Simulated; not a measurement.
# Ca2GePd3: a relaxation, part 2 of 2

The task: find the equilibrium cell of Ca2GePd3.

DFT PBEsol, scalar-relativistic, plane waves, PAW.

## Step 3: Relaxing cell and atoms

input.yaml

```yaml
crystal:
  lattice:
    - [2.8056907297, 1.6198662981, 4.1249816223]
    - [-2.8056907297, 1.6198662981, 4.1249816223]
    - [0.0, -3.2397325961, 4.1249816223]
  atoms:
    - { symbol: Ca, position: [0.87205044, 0.87205044, 0.87205044] }
    - { symbol: Ca, position: [0.12794956, 0.12794956, 0.12794956] }
    - { symbol: Ge, position: [0.5, 0.5, 0.5] }
    - { symbol: Pd, position: [0.5, 0.5, 0.0] }
    - { symbol: Pd, position: [0.0, 0.5, 0.5] }
    - { symbol: Pd, position: [0.5, 0.0, 0.5] }
basis:
  ecutwfc: 420
kpoints:
  mp_grid: { grid: [9, 9, 9] }
hamiltonian:
  xc: pbesol
scf:
  occupations: { method: gaussian, width: 0.1 }
output:
  forces: true
  stress: true
  eigenvalues: true
  write_density: true
  write_potential: true
  elf: true
  volumetric_format: npy
relax:
  adjacent_minimum: "off"
  f_tol: 0.005
  max_steps: 80
  cell: { stress_tol: 0.05 }
```

Command:

```bash
$ dft run input.yaml --threads 1 --pin off --max-ram 2560MiB --backend cpu --events-out ev --progress --plain --runs-dir out
```

The log of the run:

```text
Warning: RAYON_NUM_THREADS=1 ignored (pool sized by the plan → 1); use --threads N
Engine: dft, aarch64-unknown-linux-gnu
Pseudopotentials: kind: paw
Pseudopotential: Ca, paw, valence charge 10, recommended cutoff 420 eV (normal), Ca.paw
Pseudopotential: Ge, paw, valence charge 14, recommended cutoff 420 eV (normal), Ge.paw
Pseudopotential: Pd, paw, valence charge 18, recommended cutoff 420 eV (normal), Pd.paw
Functional definition: PBEsol
  exchange = pbesol_x
  correlation = pbesol_c
Crystal: 6 atoms, lattice volume = 112.484 Å³
Basis set: ecut = 420 eV, 2197 PW (Γ), exchange–correlation on 72×72×72 points (8 copies of the dense FFT grid, shifted against one another)
Bands: 53, of which v1, the nominal top of the filled ones, is band 44 counted from 1 (43 counted from 0)
Symmetry: 12 space group operations
Space group: R-3m (ITA 166), of the structure as read, at distance tolerance 4.8e-5 Å
k-points: 85 of 729
Non-local potential: Ca, projectors of the file, l = 0: 3, l = 1: 2, l = 2: 2
Non-local potential: Ge, projectors of the file, l = 0: 2, l = 1: 2, l = 2: 3, l = 3: 1
Non-local potential: Pd, projectors of the file, l = 0: 2, l = 1: 2, l = 2: 2, l = 3: 1
PAW form: soft (Blöchl's): semilocal exchange-correlation on the pseudo side does not see the compensation charge
PAW frozen core: Ca, regenerated for the run's functional, and the local potential with it (the file was generated under x = pbe(κ = 0.804, μ = 0.2195149727645171), c = pbe(β = 0.06672455060314922))
PAW frozen core: Ge, regenerated for the run's functional, and the local potential with it (the file was generated under x = pbe(κ = 0.804, μ = 0.2195149727645171), c = pbe(β = 0.06672455060314922))
PAW frozen core: Pd, regenerated for the run's functional, and the local potential with it (the file was generated under x = pbe(κ = 0.804, μ = 0.2195149727645171), c = pbe(β = 0.06672455060314922))
PAW one-centre angular grid: Ca, 110 points (default); XC on 64 Gauss nodes
PAW one-centre angular grid: Ge, 590 points (default); XC on 64 Gauss nodes
PAW one-centre angular grid: Pd, 590 points (default); XC on 64 Gauss nodes
Initial density: superposition of atomic densities (neutral atoms: chi_scale 0, normalization atom), corrected by the library's trained network
Initial wavefunctions: pseudopotential atomic-orbital guess
Functional: x = pbesol(κ = 0.804, μ = 0.12345679012345678), c = pbesol(β = 0.046)
SCF iter   1: F=—  HF=-28565.732075 eV  |F-HF|=—  |Δ(HF+E_count)|=         —  Δρ=6.84e-3  dr2=5.51e-2  ethr=1.77e-3  ⟨swp⟩=8.6  Hψ=18828  notcnv=0
preconditioner: auto → Kerker (q_TF=auto, 2.619 Å⁻¹)  [metal: Δε(μ)=0.015 eV  Ē_g=13.081 eV  σ=0.100 eV  W_gap=0.08  n_scr=26 (ndim 8)  ℏωp=27.1 eV  f_vac=0.000  D(μ)=2.02/eV (n_scr^D=14)]
SCF iter   2: F=—  HF=-28565.722634 eV  |F-HF|=—  |Δ(HF+E_count)|=   9.44e-3  Δρ=3.56e-3  dr2=2.00e-2  ethr=6.26e-5  ⟨swp⟩=2.5  Hψ=7787  notcnv=0
SCF iter   3: F=—  HF=-28565.719316 eV  |F-HF|=—  |Δ(HF+E_count)|=   3.32e-3  Δρ=1.18e-3  dr2=1.23e-3  ethr=2.27e-5  ⟨swp⟩=2.0  Hψ=5729  notcnv=0
SCF iter   4: F=—  HF=-28565.719112 eV  |F-HF|=—  |Δ(HF+E_count)|=   2.05e-4  Δρ=3.21e-4  dr2=1.99e-4  ethr=1.40e-6  ⟨swp⟩=2.0  Hψ=6799  notcnv=0
SCF iter   5: F=—  HF=-28565.719092 eV  |F-HF|=—  |Δ(HF+E_count)|=   1.99e-5  Δρ=1.95e-4  dr2=1.01e-4  ethr=2.26e-7  ⟨swp⟩=2.0  Hψ=5102  notcnv=0
SCF iter   6: F=—  HF=-28565.719075 eV  |F-HF|=—  |Δ(HF+E_count)|=   1.64e-5  Δρ=8.00e-5  dr2=1.97e-5  ethr=1.14e-7  ⟨swp⟩=2.0  Hψ=5823  notcnv=0
SCF iter   7: F=—  HF=-28565.719061 eV  |F-HF|=—  |Δ(HF+E_count)|=   1.42e-5  Δρ=3.00e-5  dr2=2.59e-6  ethr=2.24e-8  ⟨swp⟩=2.2  Hψ=5142  notcnv=0
SCF iter   8: F=-28565.719061 eV  HF=-28565.719061 eV  |F-HF|=2.20e-8  |Δ(HF+E_count)|=   5.63e-7  Δρ=4.09e-6  dr2=3.62e-8  ethr=1.14e-10  ⟨swp⟩=10.6  Hψ=30498  notcnv=0
SCF 1 converged in 8 iterations: F = -28565.719061 eV  dr2 = 3.62e-8
relax step   1: F+E_penalty+E_count = -28565.71906071 eV  Δ(F+E_penalty+E_count) = +0.000e0 eV  max|allowed force component| = 8.134e-3 eV/Å  Δτ_max = 0.0000 Å  P = -2.685 GPa  Ω = 112.484 Å³  (8 SCF iters, dr2 threshold 1.00e-7 eV, accepted)
Crystal: 6 atoms, lattice volume = 107.732 Å³
Basis set: ecut = 420 eV, 2119 PW (Γ), exchange–correlation on 72×72×72 points (8 copies of the dense FFT grid, shifted against one another)
Initial density: handed on by an earlier stage of this run
Initial wavefunctions: those handed on with the density
iter 1 solved again at ethr=4.10e-4 eV; its pass at ethr=3.10e-3 eV (dr2=3.61e-1 eV) is discarded
SCF iter   1: F=—  HF=-28565.800935 eV  |F-HF|=—  |Δ(HF+E_count)|=         —  Δρ=1.27e-2  dr2=3.61e-1  ethr=4.10e-4  ⟨swp⟩=1.0  Hψ=23550  notcnv=0
preconditioner: auto → Kerker (q_TF=auto, 2.638 Å⁻¹)  [metal: Δε(μ)=0.014 eV  Ē_g=13.169 eV  σ=0.100 eV  W_gap=0.08  n_scr=26 (ndim 8)  ℏωp=27.7 eV  f_vac=0.000  D(μ)=2.10/eV (n_scr^D=14)]
SCF iter   2: F=—  HF=-28565.754996 eV  |F-HF|=—  |Δ(HF+E_count)|=   4.59e-2  Δρ=5.16e-3  dr2=7.80e-2  ethr=4.10e-4  ⟨swp⟩=2.0  Hψ=5171  notcnv=0
SCF iter   3: F=—  HF=-28565.740493 eV  |F-HF|=—  |Δ(HF+E_count)|=   1.45e-2  Δρ=1.57e-3  dr2=8.57e-3  ethr=8.87e-5  ⟨swp⟩=1.5  Hψ=4666  notcnv=0
SCF iter   4: F=—  HF=-28565.738303 eV  |F-HF|=—  |Δ(HF+E_count)|=   2.19e-3  Δρ=4.34e-4  dr2=2.43e-4  ethr=9.74e-6  ⟨swp⟩=2.0  Hψ=6093  notcnv=0
SCF iter   5: F=—  HF=-28565.738257 eV  |F-HF|=—  |Δ(HF+E_count)|=   4.64e-5  Δρ=1.47e-4  dr2=1.78e-5  ethr=2.76e-7  ⟨swp⟩=2.0  Hψ=7120  notcnv=0
SCF iter   6: F=—  HF=-28565.738238 eV  |F-HF|=—  |Δ(HF+E_count)|=   1.90e-5  Δρ=6.62e-5  dr2=4.44e-6  ethr=2.03e-8  ⟨swp⟩=2.0  Hψ=7015  notcnv=0
SCF iter   7: F=-28565.738237 eV  HF=-28565.738237 eV  |F-HF|=4.73e-8  |Δ(HF+E_count)|=   4.95e-7  Δρ=1.56e-5  dr2=2.92e-7  ethr=6.82e-10  ⟨swp⟩=7.9  Hψ=30602  notcnv=0
SCF 2 converged in 7 iterations: F = -28565.738237 eV  dr2 = 2.92e-7
relax step   2: F+E_penalty+E_count = -28565.73823721 eV  Δ(F+E_penalty+E_count) = -1.918e-2 eV  max|allowed force component| = 2.198e-2 eV/Å  Δτ_max = 0.0082 Å  P = +1.632 GPa  Ω = 107.732 Å³  energy of the carried Pulay correction = +7.397e-4 eV  (7 SCF iters, dr2 threshold 6.00e-7 eV, accepted)
Crystal: 6 atoms, lattice volume = 109.483 Å³
Basis set: ecut = 420 eV, 2191 PW (Γ), exchange–correlation on 72×72×72 points (8 copies of the dense FFT grid, shifted against one another)
iter 1 solved again at ethr=5.03e-5 eV; its pass at ethr=3.10e-3 eV (dr2=4.43e-2 eV) is discarded
SCF iter   1: F=—  HF=-28565.755092 eV  |F-HF|=—  |Δ(HF+E_count)|=         —  Δρ=4.50e-3  dr2=4.60e-2  ethr=5.03e-5  ⟨swp⟩=1.0  Hψ=19035  notcnv=0
preconditioner: auto → Kerker (q_TF=auto, 2.631 Å⁻¹)  [metal: Δε(μ)=0.006 eV  Ē_g=13.250 eV  σ=0.100 eV  W_gap=0.03  n_scr=26 (ndim 8)  ℏωp=27.5 eV  f_vac=0.000  D(μ)=2.02/eV (n_scr^D=14)]
SCF iter   2: F=—  HF=-28565.748945 eV  |F-HF|=—  |Δ(HF+E_count)|=   6.15e-3  Δρ=1.87e-3  dr2=1.06e-2  ethr=5.03e-5  ⟨swp⟩=1.0  Hψ=4505  notcnv=0
SCF iter   3: F=—  HF=-28565.746893 eV  |F-HF|=—  |Δ(HF+E_count)|=   2.05e-3  Δρ=5.58e-4  dr2=1.09e-3  ethr=1.20e-5  ⟨swp⟩=1.7  Hψ=4797  notcnv=0
SCF iter   4: F=—  HF=-28565.746611 eV  |F-HF|=—  |Δ(HF+E_count)|=   2.82e-4  Δρ=1.58e-4  dr2=3.39e-5  ethr=1.23e-6  ⟨swp⟩=2.0  Hψ=6112  notcnv=0
SCF iter   5: F=—  HF=-28565.746596 eV  |F-HF|=—  |Δ(HF+E_count)|=   1.48e-5  Δρ=5.87e-5  dr2=3.21e-6  ethr=3.85e-8  ⟨swp⟩=2.0  Hψ=7054  notcnv=0
SCF iter   6: F=—  HF=-28565.746592 eV  |F-HF|=—  |Δ(HF+E_count)|=   3.48e-6  Δρ=2.56e-5  dr2=7.32e-7  ethr=6.82e-10  ⟨swp⟩=10.3  Hψ=34981  notcnv=0
SCF iter   7: F=-28565.746592 eV  HF=-28565.746592 eV  |F-HF|=7.87e-9  |Δ(HF+E_count)|=   7.44e-8  Δρ=5.79e-6  dr2=3.96e-8  ethr=6.82e-10  ⟨swp⟩=7.9  Hψ=25376  notcnv=0
SCF 3 converged in 7 iterations: F = -28565.746592 eV  dr2 = 3.96e-8
relax step   3: F+E_penalty+E_count = -28565.74659241 eV  Δ(F+E_penalty+E_count) = -8.355e-3 eV  max|allowed force component| = 2.890e-2 eV/Å  Δτ_max = 0.0017 Å  P = -0.098 GPa  Ω = 109.483 Å³  energy of the carried Pulay correction = +4.635e-4 eV  (7 SCF iters, dr2 threshold 6.00e-7 eV, accepted)
[... 10 lines left out ...]
relax step   4: F+E_penalty+E_count = -28565.74672622 eV  Δ(F+E_penalty+E_count) = -1.338e-4 eV  max|allowed force component| = 3.033e-3 eV/Å  Δτ_max = 0.0041 Å  P = -0.019 GPa  Ω = 109.420 Å³  energy of the carried Pulay correction = +4.733e-4 eV  (6 SCF iters, dr2 threshold 5.22e-8 eV, accepted)
[... 12 lines left out ...]
relax step   5: F+E_penalty+E_count = -28565.74674959 eV  Δ(F+E_penalty+E_count) = -2.337e-5 eV  max|allowed force component| = 1.312e-4 eV/Å  Δτ_max = 0.0002 Å  P = -0.003 GPa  Ω = 109.404 Å³  energy of the carried Pulay correction = +4.759e-4 eV  (6 SCF iters, dr2 threshold 1.95e-8 eV, accepted)
Initial wavefunctions: pseudopotential atomic-orbital guess (no wavefunctions were taken with the density)
iter 1 solved again at ethr=5.73e-6 eV; its pass at ethr=3.10e-3 eV (dr2=5.04e-3 eV) is discarded
SCF iter   1: F=—  HF=-28565.746219 eV  |F-HF|=—  |Δ(HF+E_count)|=         —  Δρ=3.11e-5  dr2=1.64e-7  ethr=5.73e-6  ⟨swp⟩=2.0  Hψ=25361  notcnv=0
eigensolver tolerance schedule: the retry pair's looser diagonalisation over-reported the residual by 30741.51 of it (diagonalisation noise at an unbounded share of the residual, at the tolerance the schedule requests for it); recorded, not acted on — ethr = c·dr2/N_el stays at c = 1.0e-1
preconditioner: auto → Kerker (q_TF=auto, 2.631 Å⁻¹)  [metal: Δε(μ)=0.019 eV  Ē_g=13.217 eV  σ=0.100 eV  W_gap=0.10  n_scr=26 (ndim 8)  ℏωp=27.5 eV  f_vac=0.000  D(μ)=1.97/eV (n_scr^D=14)]
SCF iter   2: F=—  HF=-28565.746227 eV  |F-HF|=—  |Δ(HF+E_count)|=   8.22e-6  Δρ=2.04e-5  dr2=9.93e-8  ethr=1.86e-10  ⟨swp⟩=3.0  Hψ=11233  notcnv=0
SCF iter   3: F=—  HF=-28565.746227 eV  |F-HF|=—  |Δ(HF+E_count)|=   1.15e-8  Δρ=5.02e-6  dr2=1.70e-8  ethr=1.13e-10  ⟨swp⟩=2.0  Hψ=8232  notcnv=0
SCF iter   4: F=—  HF=-28565.746227 eV  |F-HF|=—  |Δ(HF+E_count)|=   5.02e-9  Δρ=1.29e-6  dr2=1.49e-9  ethr=1.94e-11  ⟨swp⟩=2.2  Hψ=6330  notcnv=0
SCF iter   5: F=—  HF=-28565.746227 eV  |F-HF|=—  |Δ(HF+E_count)|=  2.51e-10  Δρ=4.45e-7  dr2=1.77e-10  ethr=1.70e-12  ⟨swp⟩=2.0  Hψ=7025  notcnv=0
SCF iter   6: F=-28565.746227 eV  HF=-28565.746227 eV  |F-HF|=2.18e-11  |Δ(HF+E_count)|=  2.91e-11  Δρ=1.37e-7  dr2=2.69e-11  ethr=1.00e-12  ⟨swp⟩=5.5  Hψ=18444  notcnv=0
SCF 6 converged in 6 iterations: F = -28565.746227 eV  dr2 = 2.69e-11
relax step   6: F+E_penalty+E_count = -28565.74622693 eV  Δ(F+E_penalty+E_count) = +5.227e-4 eV  max|allowed force component| = 1.007e-4 eV/Å  Δτ_max = 0.0000 Å  P = +0.003 GPa  Ω = 109.404 Å³  stress off target by 1.19e-2 GPa  SCF on the basis re-selected at this cell (its energy is not comparable with the rows above)  (6 SCF iters)
basis re-selected at this cell: Δ(F+E_penalty+E_count) = +5.227e-4 eV, ΔP = +0.005 GPa vs the last step (what re-selecting the basis moved, of the pressure what is left beyond the Pulay correction that the steps carried, after the strain that the cell walked since its last selection, with what the two solves' SCF thresholds leave and, on support functions, any second-order correction that the steps lacked; it is no measure of the basis error at this ecutwfc). This SCF's stress stands 1.19e-2 GPa from its target on what of the cell is left free (relax.cell.stress_tol is 5.00e-2 GPa) and its largest allowed force component is 1.01e-4 eV/Å (relax.f_tol is 5.00e-3 eV/Å): within both
SCF converged after 6 iterations
Free energy (F): -28565.746227 eV
Harris-Foulkes:  -28565.746227 eV  (|F-HF|=2.18e-11)
Internal energy: -28565.736381 eV  (E = F + TS)
E sigma→0 (E₀):  -28565.741304 eV
Entropy (-TS):   -0.009846 eV (-1.641 meV/atom)
Fermi energy:    14.431430 eV
--- Per-component energies (eV) ---
  E_band       = -950.059405
  E_kinetic    = 2217.076452
  E_local      = -10612.136385  (includes V_loc(G=0)·N_el)
  E_nonlocal   = 1206.119141
  E_hartree    = 4359.446741
  E_xc         = -853.664149
  E_vxc        = -1044.264831  (∫ρ·V_xc dr)
  E_paw        = -14709.105301  (= ΣΔE_a)
  E_vpaw       = -1435.748507  (= ΣTr[D̂ρ^β])
  E_aug_tail   = 0.000757  (compensation charges beyond the density's cutoff)
  E_ewald      = -10175.536734
  E_core_change = 2.063097  (= ΣΔE_core)
  E_smearing   = -0.009846  (= −TS)
  E_closure    = 0.000000  (closes the sum)
  Σ components = -28565.746227   (vs F -28565.746227, Δ=0.00e0)
--- Forces (eV/Å), atoms counted from 1 ---
  atom   1  Ca    -0.00000000    -0.00000000    -0.00010072
  atom   2  Ca    -0.00000000     0.00000000     0.00010072
  atom   3  Ge     0.00000000     0.00000000     0.00000000
  atom   4  Pd    -0.00000000     0.00000000    -0.00000000
  atom   5  Pd    -0.00000000    -0.00000000     0.00000000
  atom   6  Pd     0.00000000     0.00000000     0.00000000
  max |Σ_I F_I| component: 1.39e-17 eV/Å
--- Stress (GPa, compression-positive) ---
        0.010075      -0.000000      -0.000000
       -0.000000       0.010075      -0.000000
        0.000000      -0.000000      -0.011876
  P = ⅓ Tr σ = 0.0028 GPa (0.028 kbar)
--- Band table (eV; the first three rows and the last of 85) ---
  k-point 0: bands = ["-70.2441", "-70.2202", "-70.2202", "-36.1807", "-36.0648", "-36.0648", "-36.0319", "-35.9812", "-35.9812", "-35.8569", "-35.8569", "-35.8527", "-26.3715", "-26.2811", "-10.0546", "-10.0546", "-10.0402", "-10.0402", "-10.0390", "-7.6750", "-7.5531", "-7.5531", "-7.3873", "-7.3873", "-7.3625", "4.2280", "8.9979", "9.4121", "9.9503", "9.9503", "10.5251", "10.6682", "10.6682", "11.6110", "11.6110", "12.2257", "12.2710", "12.2710", "12.3481", "12.3481", "12.3488", "12.3488", "12.6156", "13.7510", "14.6991", "14.6991", "15.3570", "15.4609", "16.6487", "16.6487", "17.2621", "19.4867", "19.4867"]
  k-point 1: bands = ["-70.2434", "-70.2209", "-70.2202", "-36.1758", "-36.0662", "-36.0641", "-36.0302", "-35.9807", "-35.9780", "-35.8630", "-35.8594", "-35.8543", "-26.3697", "-26.2828", "-10.0545", "-10.0539", "-10.0401", "-10.0400", "-10.0388", "-7.6760", "-7.5561", "-7.5550", "-7.3876", "-7.3843", "-7.3610", "4.2891", "9.0607", "9.4585", "9.9659", "10.0129", "10.5364", "10.6463", "10.6861", "11.2846", "11.6077", "11.9434", "11.9998", "12.1552", "12.2561", "12.3311", "12.5555", "12.5712", "12.8050", "13.5522", "14.6956", "14.8832", "15.2656", "15.6546", "16.6377", "16.8610", "17.3322", "19.3952", "19.4696"]
  k-point 2: bands = ["-70.2416", "-70.2227", "-70.2202", "-36.1624", "-36.0701", "-36.0622", "-36.0251", "-35.9787", "-35.9684", "-35.8802", "-35.8703", "-35.8550", "-26.3650", "-26.2874", "-10.0544", "-10.0524", "-10.0397", "-10.0394", "-10.0382", "-7.6786", "-7.5632", "-7.5607", "-7.3878", "-7.3771", "-7.3571", "4.4536", "9.2332", "9.5830", "9.9957", "10.1944", "10.5135", "10.5813", "10.7387", "10.7398", "11.5559", "11.5826", "11.7718", "11.9119", "12.1958", "12.3041", "12.4314", "12.6408", "13.0129", "13.3650", "14.5874", "15.1755", "15.3978", "16.0471", "16.6027", "17.1761", "17.5517", "19.1501", "19.3779"]
  k-point 84: bands = ["-70.2434", "-70.2209", "-70.2203", "-36.1767", "-36.0658", "-36.0638", "-36.0312", "-35.9809", "-35.9782", "-35.8630", "-35.8593", "-35.8542", "-26.3309", "-26.3207", "-10.0475", "-10.0474", "-10.0377", "-10.0376", "-10.0337", "-7.6999", "-7.5908", "-7.5825", "-7.3720", "-7.3482", "-7.3351", "5.5943", "7.8880", "9.3448", "9.3904", "9.5728", "10.0699", "10.2397", "10.2919", "11.0205", "11.0387", "11.1579", "12.0599", "12.1315", "12.1817", "12.2609", "12.3559", "13.5042", "13.5376", "14.9176", "15.0917", "15.5910", "15.7284", "16.1534", "16.1578", "17.3984", "18.0273", "18.9299", "18.9458"]
--- Relaxed structure (5 steps of the walk, 5 accepted, 1 SCFs on fresh bases) ---
  F+E_penalty+E_count = -28565.74622693 eV   max|allowed force component| = 1.007e-4 eV/Å   (the final SCF, on the basis selected at the relaxed cell)
  cell:  # Å, volume = 109.4037 Å³
    - [2.7834691340576816, 1.607036653845687, 4.076321393270639]
    - [-2.7834691340576816, 1.607036653845687, 4.076321393270639]
    - [-1.6591203633045207e-33, -3.2140733076419634, 4.076321393290119]
  atoms:
    - { symbol: Ca, position: [0.8725284094820345, 0.8725284094820345, 0.8725284094820347] }
    - { symbol: Ca, position: [0.12747159051796533, 0.12747159051796533, 0.12747159051796533] }
    - { symbol: Ge, position: [0.5, 0.5, 0.5] }
    - { symbol: Pd, position: [0.5, 0.5, 0.0] }
    - { symbol: Pd, position: [-5.551115123125783e-17, 0.4999999999999999, 0.49999999999999994] }
    - { symbol: Pd, position: [0.4999999999999999, -5.551115123125783e-17, 0.49999999999999994] }
```

Run time: 5.4 min. Hardware: 1 thread of Arm Neoverse N1, shared host; peak memory 0.63 GiB.

The steps of the relaxation:

| step | E - E(step 1) (eV/cell) | largest force component (eV/Å) | pressure (GPa) | volume (Å³) |
| --- | --- | --- | --- | --- |
| 1 | 0.0000 | 0.0081 | -2.69 | 112.48 |
| 2 | -0.0192 | 0.0220 | 1.63 | 107.73 |
| 3 | -0.0275 | 0.0289 | -0.10 | 109.48 |
| 4 | -0.0277 | 0.0030 | -0.02 | 109.42 |
| 5 | -0.0277 | 0.0001 | 0.00 | 109.40 |
| 6 | -0.0272 | 0.0001 | 0.00 | 109.40 |

Step 1 is the start. Step 6 repeats the geometry before it on a plane-wave basis chosen anew for that cell, so its energy need not be comparable with the rows above.

Lengths and angles in the start's conventional setting:

|  | before | after | change |
| --- | --- | --- | --- |
| a (Å) | 5.611 | 5.567 | -0.8 % |
| b (Å) | 5.611 | 5.567 | -0.8 % |
| c (Å) | 12.375 | 12.229 | -1.2 % |
| volume (Å³/atom) | 18.75 | 18.23 | -2.7 % |
| shortest distance (Å) | 2.623 | 2.596 | -1.0 % |
| space group (0.01 Å) | R-3m | R-3m | same |

The run keeps the 12 symmetry operations of the start, so it could not have lowered the symmetry.

Axes a, b and c in the maps are those of this run's conventional cell (a, b, c = 5.567, 5.567, 12.229 Å).

Density in a lattice plane of the grid's cell (edges 5.57 and 12.23 Å, at 0.000 of the third edge), which holds Ca and Ge and Pd.

Values in e/Å³, 12 rows by 6 columns:
```
 3.41  0.28  0.20  0.65  0.20  0.28
 4.03  0.33  0.10  0.13  0.10  0.33
 0.14  0.21  0.20  0.12  0.20  0.21
 0.23  0.94  0.96  0.18  0.96  0.94
 0.42  0.31  0.20  0.11  0.20  0.31
56.62  0.51  0.10  0.06  0.10  0.51
 0.42  0.31  0.20  0.11  0.20  0.31
 0.23  0.94  0.96  0.18  0.96  0.94
 0.14  0.21  0.20  0.12  0.20  0.21
 4.03  0.33  0.10  0.13  0.10  0.33
 3.41  0.28  0.20  0.65  0.20  0.28
 0.06  0.09  1.15 13.94  1.15  0.09
```
Columns run along the first of these edges and rows up along the second, over one cell in 6 and 12 even steps from the bottom left corner. Atoms in the plane (fractional): Ca at (0.00, 0.87), Ca at (0.00, 0.13), Ge at (0.00, 0.50), Pd at (0.50, 0.00).

ELF in the same plane.

Ten even steps from ' ' (0.02) to '@' (0.85):
```
++::..::++++++::..::
@@@@..::::::::::..@@
@@@@....------....@@
**::  ::::::::::  ::
..::::::::::::::::::
::::--==::::::==--::
::::====::--::====::
==--::::------::::--
::==++--::..::--++==
--..++==..  ..==++..
::==++--::..::--++==
==--::::------::::--
::::====::--::====::
::::--==::::::==--::
..::::::::::::::::::
**::  ::::::::::  ::
@@@@....------....@@
@@@@..::::::::::..@@
++::..::++++++::..::
    ----**::**----  
```
Columns run along the first of these edges and rows up along the second, over one cell in 10 and 20 even steps from the bottom left corner. Atoms in the plane (fractional): Ca at (0.00, 0.87), Ca at (0.00, 0.13), Ge at (0.00, 0.50), Pd at (0.50, 0.00).

Both are smooth fields of the valence electrons: close to the nuclei they are not physical.

Outside the cores ELF peaks at 0.52 beside Ge, off the lines to its neighbours, 1.3 Å from Ge.

## Step 4: What came out

What follows sums up all 2 parts. Changes of volume or cell count from the first structure of part 1.

```
                                                               quantity                                                                        value
                                            relaxed cell (conventional)  a = 5.567 Å, b = 5.567 Å, c = 12.229 Å, α = 90.00°, β = 90.00°, γ = 120.00°
                                                   space group (0.01 Å)                                                               R-3m (No. 166)
                                                                 volume                                                                18.23 Å³/atom
formation energy (elements from runs with the same settings, not shown)                                                                -0.80 eV/atom
                                                        gap on the mesh                                                                 none (metal)
```

The relaxed volume is 2.7 % smaller than at the start.
